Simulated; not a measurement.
# C2H4BClO: single points with varied inputs

How do the results and run time of C2H4BClO respond when the settings are drawn wide?

Method: the settings change from run to run; program: unnamed code, Gaussian basis.

## (1) The geometry

The geometry comes from an earlier relaxation with PBE0-D4 in a triple-zeta def2 set; it is a stationary point, not always the lowest conformer.

SMILES `BC(=O)CCl`, 9 atoms, charge 0, spin multiplicity 1.

Atoms are counted from 1 here; the program's logs count them from 0.

Bond lengths: B1–C2 1.590 Å, B1–H6 1.194 Å, B1–H7 1.194 Å, C2–O3 1.203 Å, C2–C4 1.526 Å, C4–Cl5 1.801 Å, C4–H8 1.089 Å, C4–H9 1.089 Å. Angles: C2–B1–H6 119.1°, C2–B1–H7 119.1°, H6–B1–H7 120.0°, B1–C2–O3 129.4°, B1–C2–C4 108.4°, O3–C2–C4 122.2°, C2–C4–Cl5 100.4°, C2–C4–H8 113.5°, C2–C4–H9 113.5°, Cl5–C4–H8 109.0°, Cl5–C4–H9 109.0°, H8–C4–H9 110.9°.

As a file:

```
B     0.8963    0.7208   -0.7217
C     0.5778   -0.4421    0.3149
O     1.3329   -1.1891    0.8793
C    -0.9327   -0.5002    0.5246
Cl   -1.4640    0.8322   -0.5651
H     1.2331    1.7899   -0.3096
H     1.0655    0.4436   -1.8708
H    -1.3818   -1.4336    0.1874
H    -1.2387   -0.2676    1.5438
```

## (2) rPW86-PBE/aug-cc-pVDZ

Options: charge +1, multiplicity 2, a point charge of 0.50 e beside it.

The input, in.yaml:

```yaml
crystal:
  periodic: [false, false, false]
  atoms:
    - {symbol: B, position_ang: [0.896328, 0.720838, -0.721652]}
    - {symbol: C, position_ang: [0.577765, -0.442073, 0.314902]}
    - {symbol: O, position_ang: [1.332871, -1.189081, 0.879277]}
    - {symbol: C, position_ang: [-0.932660, -0.500198, 0.524551]}
    - {symbol: Cl, position_ang: [-1.464044, 0.832198, -0.565054]}
    - {symbol: H, position_ang: [1.233123, 1.789905, -0.309633]}
    - {symbol: H, position_ang: [1.065531, 0.443584, -1.870850]}
    - {symbol: H, position_ang: [-1.381811, -1.433636, 0.187433]}
    - {symbol: H, position_ang: [-1.238703, -0.267638, 1.543827]}
basis:
  gaussian: {orbitals: aug-cc-pVDZ, point_charges: [{charge: 0.50, position_ang: [4.576, 0.189, -0.731]}]}
total_charge: 1
magnetization: {spin_polarized: true, initial_magnetization: 1}
hamiltonian: {xc: {name: rPW86-PBE}}
output: {forces: true}
```

On the command line:

```bash
$ dft run in.yaml --threads 2 --pin off --events-out ev --progress --plain --max-ram 4352MiB
```

The program printed:

```text
Functional definition: rPW86-PBE
  name "rPW86-PBE"
  cite "Murray, Lee & Langreth, J. Chem. Theory Comput. 5, 2754 (2009) doi:10.1021/ct900365q"
  cite "Perdew, Burke & Ernzerhof, Phys. Rev. Lett. 77, 3865 (1996) doi:10.1103/PhysRevLett.77.3865"
  parent pbe
  exchange = rpw86_x
  correlation = pbe_c
1407 factors; their error is unknown
mean field evaluation 1: about -17363.5729 eV, gradient 7.4e1 eV
mean field evaluation 2: about -16958.3870 eV, gradient 2.1e2 eV
mean field evaluation 4: about -17361.3629 eV, gradient 8.5e1 eV
mean field evaluation 8: about -17394.5303 eV, gradient 1.9e0 eV
mean field evaluation 16: about -17394.5107 eV, gradient 6.3e-3 eV
mean field evaluation 32: about -17394.4796 eV, gradient 1.2e0 eV
mean field -17394.51066912 eV, -639.2364766674 hartree, gradient 2.8e-5 eV, S^2 0.752989; 5 other end points of the search recorded, 0 dependent functions left out
the calculation of the forces begins
reference -17394.51083406 eV, -639.2364827289 hartree; 23, 22 occupied and 132, 133 virtual orbitals, 1407 factors
Total energy: -17394.51083406 eV, -639.2364827289 hartree
Atom 0 at     0.896328     0.720838    -0.721652 Å, force    -0.721012     1.068151    -0.842840 eV/Å
Atom 1 at     0.577765    -0.442073     0.314902 Å, force     0.784007    -1.135849     0.897771 eV/Å
Atom 2 at     1.332871    -1.189081     0.879277 Å, force     0.286007    -0.112018     0.066115 eV/Å
Atom 3 at    -0.932660    -0.500198     0.524551 Å, force    -0.845860     0.663033    -0.479710 eV/Å
Atom 4 at    -1.464044     0.832198    -0.565054 Å, force    -0.092597     0.494801    -0.416315 eV/Å
Atom 5 at     1.233123     1.789905    -0.309633 Å, force     0.008604     0.026539     0.549502 eV/Å
Atom 6 at     1.065531     0.443584    -1.870850 Å, force    -0.060372    -0.535799    -0.103706 eV/Å
Atom 7 at    -1.381811    -1.433636     0.187433 Å, force     0.123823    -0.583144    -0.218263 eV/Å
Atom 8 at    -1.238703    -0.267638     1.543827 Å, force     0.208590     0.111160     0.589023 eV/Å
Dipole moment:    -0.159022    -0.152720     0.150038 e Å
```

Wall time 16 s (2 threads of Arm Neoverse V2, shared host); peak memory 0.4 GiB.

Largest force 1.646 eV/Å, ⟨S²⟩ 0.753.

## (3) wB97M-V/cc-pVTZ-DK

Set apart from the defaults: finite nuclei.

Changes to in.yaml since step 2:

```diff
@@ -13,6 +13,4 @@
 basis:
-  gaussian: {orbitals: aug-cc-pVDZ, point_charges: [{charge: 0.50, position_ang: [4.576, 0.189, -0.731]}]}
-total_charge: 1
-magnetization: {spin_polarized: true, initial_magnetization: 1}
-hamiltonian: {xc: {name: rPW86-PBE}}
+  gaussian: {orbitals: cc-pVTZ-DK, nuclear_model: gaussian}
+hamiltonian: {xc: {name: wB97M-V}}
 output: {forces: true}
```

Launched as before.

The program printed:

```text
Functional definition: wB97M-V
  name "wB97M-V"
  cite "Mardirossian & Head-Gordon, J. Chem. Phys. 144, 214110 (2016) doi:10.1063/1.4952647"
  cite "Becke, J. Chem. Phys. 107, 8554 (1997) doi:10.1063/1.475007"
  cite "Vydrov & Van Voorhis, J. Chem. Phys. 133, 244103 (2010) doi:10.1063/1.3521275"
  # Of w^i u^j: cxij and so on, Table III.
  parameter omega = 0.3/bohr
  parameter cx = 0.15
  parameter cx01 = 1.007
  parameter cx10 = 0.259
  parameter css00 = 0.443
  parameter css04 = -1.437
  parameter css10 = -4.535
  parameter css20 = -3.390
  parameter css43 = 4.278
  parameter cos00 = 1.000
  parameter cos10 = 1.358
  parameter cos20 = 2.924
  parameter cos21 = -8.812
  parameter cos60 = -1.390
  parameter cos61 = 9.142
  parameter b = 6.0
  parameter c = 0.01
  gx(w, u) = 1 - cx + cx01*u + cx10*w
  gss(w, u) = css00 + css04*u^4 + css10*w + css20*w^2 + css43*w^4*u^3
  gos(w, u) = cos00 + cos10*w + (cos20 + cos21*u)*w^2 + (cos60 + cos61*u)*w^6
  exchange = spin_sum(e_x_unif_sr(omega)*gx(b97_w, b97_u_x)) + cx*exact_x_sr(omega) + exact_x_lr(omega)
  correlation = spin_sum(e_c_pw_mod_same_spin*gss(b97_w, b97_u_same))
      + integral(e_c_pw_mod_opposite_spin*gos(b97_w_opposite, b97_u_opposite)) + vv10(b, c)
1237 factors; their error is unknown
268 factors; integrals over basis functions are off by at most 1.3e-5 eV
mean field evaluation 1: about -17421.0649 eV, gradient 4.2e1 eV
mean field evaluation 2: about -17419.9412 eV, gradient 5.3e1 eV
mean field evaluation 4: about -17424.4013 eV, gradient 2.6e0 eV
mean field evaluation 8: about -17424.4261 eV, gradient 7.5e-2 eV
mean field evaluation 16: about -17424.4514 eV, gradient 1.9e-4 eV
mean field -17424.45143681 eV, -640.3367795855 hartree, gradient 6.6e-5 eV, S^2 0.000000; 0 other end points of the search recorded, 0 dependent functions left out
the calculation of the forces begins
reference -17424.45147986 eV, -640.3367811676 hartree; 23, 23 occupied and 187, 187 virtual orbitals, 1237 factors
Total energy: -17424.45147986 eV, -640.3367811676 hartree
Relativity: scalar
Atom 0 at     0.896328     0.720838    -0.721652 Å, force     0.246102     0.188580    -0.189176 eV/Å
Atom 1 at     0.577765    -0.442073     0.314902 Å, force     0.000369     0.027773    -0.024075 eV/Å
Atom 2 at     1.332871    -1.189081     0.879277 Å, force     0.075926    -0.086528     0.066470 eV/Å
Atom 3 at    -0.932660    -0.500198     0.524551 Å, force    -0.134918    -0.250114     0.229323 eV/Å
Atom 4 at    -1.464044     0.832198    -0.565054 Å, force    -0.197463     0.175903    -0.130373 eV/Å
Atom 5 at     1.233123     1.789905    -0.309633 Å, force    -0.061153    -0.167830    -0.054527 eV/Å
Atom 6 at     1.065531     0.443584    -1.870850 Å, force    -0.035783     0.034669     0.180081 eV/Å
Atom 7 at    -1.381811    -1.433636     0.187433 Å, force     0.061574     0.105171     0.038567 eV/Å
Atom 8 at    -1.238703    -0.267638     1.543827 Å, force     0.045346    -0.027624    -0.116291 eV/Å
Dipole moment:    -0.531089     0.056534     0.007042 e Å
```

Run time: 12 s. Hardware: 2 threads of Arm Neoverse V2, shared host; peak memory 0.67 GiB.

Largest force 0.365 eV/Å, dipole 2.57 D.

## (4) r2SCAN/cc-pVTZ

This run has a grid of angular degree 47, the search for lower states set to light.

Changes to in.yaml since step 3:

```diff
@@ -13,4 +13,4 @@
 basis:
-  gaussian: {orbitals: cc-pVTZ-DK, nuclear_model: gaussian}
-hamiltonian: {xc: {name: wB97M-V}}
-output: {forces: true}
+  gaussian: {orbitals: cc-pVTZ, final_grid: {core_spheres: 20, valence_spheres: 16, degree: 47}}
+hamiltonian: {xc: {name: r2SCAN}}
+scf: {lower_state_search: light}
```

Launched as before.

The program printed:

```text
Functional definition: r2SCAN
  name "r2SCAN"
  cite "Furness, Kaplan, Ning, Perdew & Sun, J. Phys. Chem. Lett. 11, 8208 (2020) doi:10.1021/acs.jpclett.0c02405"
  cite "Furness, Kaplan, Ning, Perdew & Sun, J. Phys. Chem. Lett. 11, 9248 (2020) doi:10.1021/acs.jpclett.0c03077"
  parent r2scan
  parameter k0 = 0.174
  parameter k1 = 0.065
  parameter a1 = 4.9479
  exchange = r2scan_x(k0 = k0, k1 = k1, a1 = a1)
  correlation = r2scan_c
1220 factors; their error is unknown
mean field evaluation 1: about -17374.9593 eV, gradient 5.8e1 eV
mean field evaluation 2: about -17343.0804 eV, gradient 1.2e2 eV
mean field evaluation 4: about -17382.3765 eV, gradient 1.3e1 eV
mean field evaluation 8: about -17382.7130 eV, gradient 1.1e-1 eV
mean field evaluation 16: about -17382.6854 eV, gradient 1.4e-3 eV
mean field -17382.68538564 eV, -638.8019055150 hartree, gradient 1.5e-5 eV, S^2 0.000000; 0 other end points of the search recorded, 0 dependent functions left out
reference -17382.68539604 eV, -638.8019058971 hartree; 23, 23 occupied and 187, 187 virtual orbitals, 1220 factors
Total energy: -17382.68539604 eV, -638.8019058971 hartree
```

Wall time 5.5 s (2 threads of Arm Neoverse V2, shared host); peak memory 0.27 GiB.

## (5) B2GP-PLYP/def2-SVPD

Changes to in.yaml since step 4:

```diff
@@ -13,4 +13,3 @@
 basis:
-  gaussian: {orbitals: cc-pVTZ, final_grid: {core_spheres: 20, valence_spheres: 16, degree: 47}}
-hamiltonian: {xc: {name: r2SCAN}}
-scf: {lower_state_search: light}
+  gaussian: {orbitals: def2-SVPD}
+hamiltonian: {xc: {name: B2GP-PLYP}}
```

The command is unchanged.

The program printed:

```text
Functional definition: B2GP-PLYP
  name "B2GP-PLYP"
  cite "Karton, Tarnopolsky, Lamère, Schatz & Martin, J. Phys. Chem. A 112, 12868 (2008) doi:10.1021/jp801805p"
  cite "Becke, Phys. Rev. A 38, 3098 (1988) doi:10.1103/PhysRevA.38.3098"
  cite "Lee, Yang & Parr, Phys. Rev. B 37, 785 (1988) doi:10.1103/PhysRevB.37.785"
  parameter a = 0.65
  parameter c = 0.36
  exchange = (1 - a)*b88_x + a*exact_x
  correlation = (1 - c)*lyp_c + c*(mp2_os + mp2_ss)
1387 factors; integrals over basis functions are off by at most 1.0e-3 eV
mean field evaluation 1: about -17354.1081 eV, gradient 3.8e1 eV
mean field evaluation 2: about -17354.3583 eV, gradient 3.8e1 eV
mean field evaluation 4: about -17357.4685 eV, gradient 4.9e0 eV
mean field evaluation 8: about -17357.5426 eV, gradient 4.4e-1 eV
mean field evaluation 16: about -17357.5436 eV, gradient 2.6e-4 eV
mean field -17357.54358862 eV, -637.8779615162 hartree, gradient 6.9e-6 eV, S^2 0.000000; 0 other end points of the search recorded, 0 dependent functions left out
9 core orbitals not correlated: weight in the atoms' cores, before any rotation towards them, 1.000 or more for the frozen orbitals, at most 0.000 for the correlated occupied ones
reference -17357.54372305 eV, -637.8779664565 hartree; 14, 14 occupied and 119, 119 virtual orbitals, 1387 factors
second order -22.14171763 eV of doubles, -0.00000000 eV of singles
Total energy: -17365.51474140 eV, -638.1708959778 hartree
```

It took 4.1 s on 2 threads of Arm Neoverse V2, shared host; peak memory 0.35 GiB.

[end of part 1 of 2]
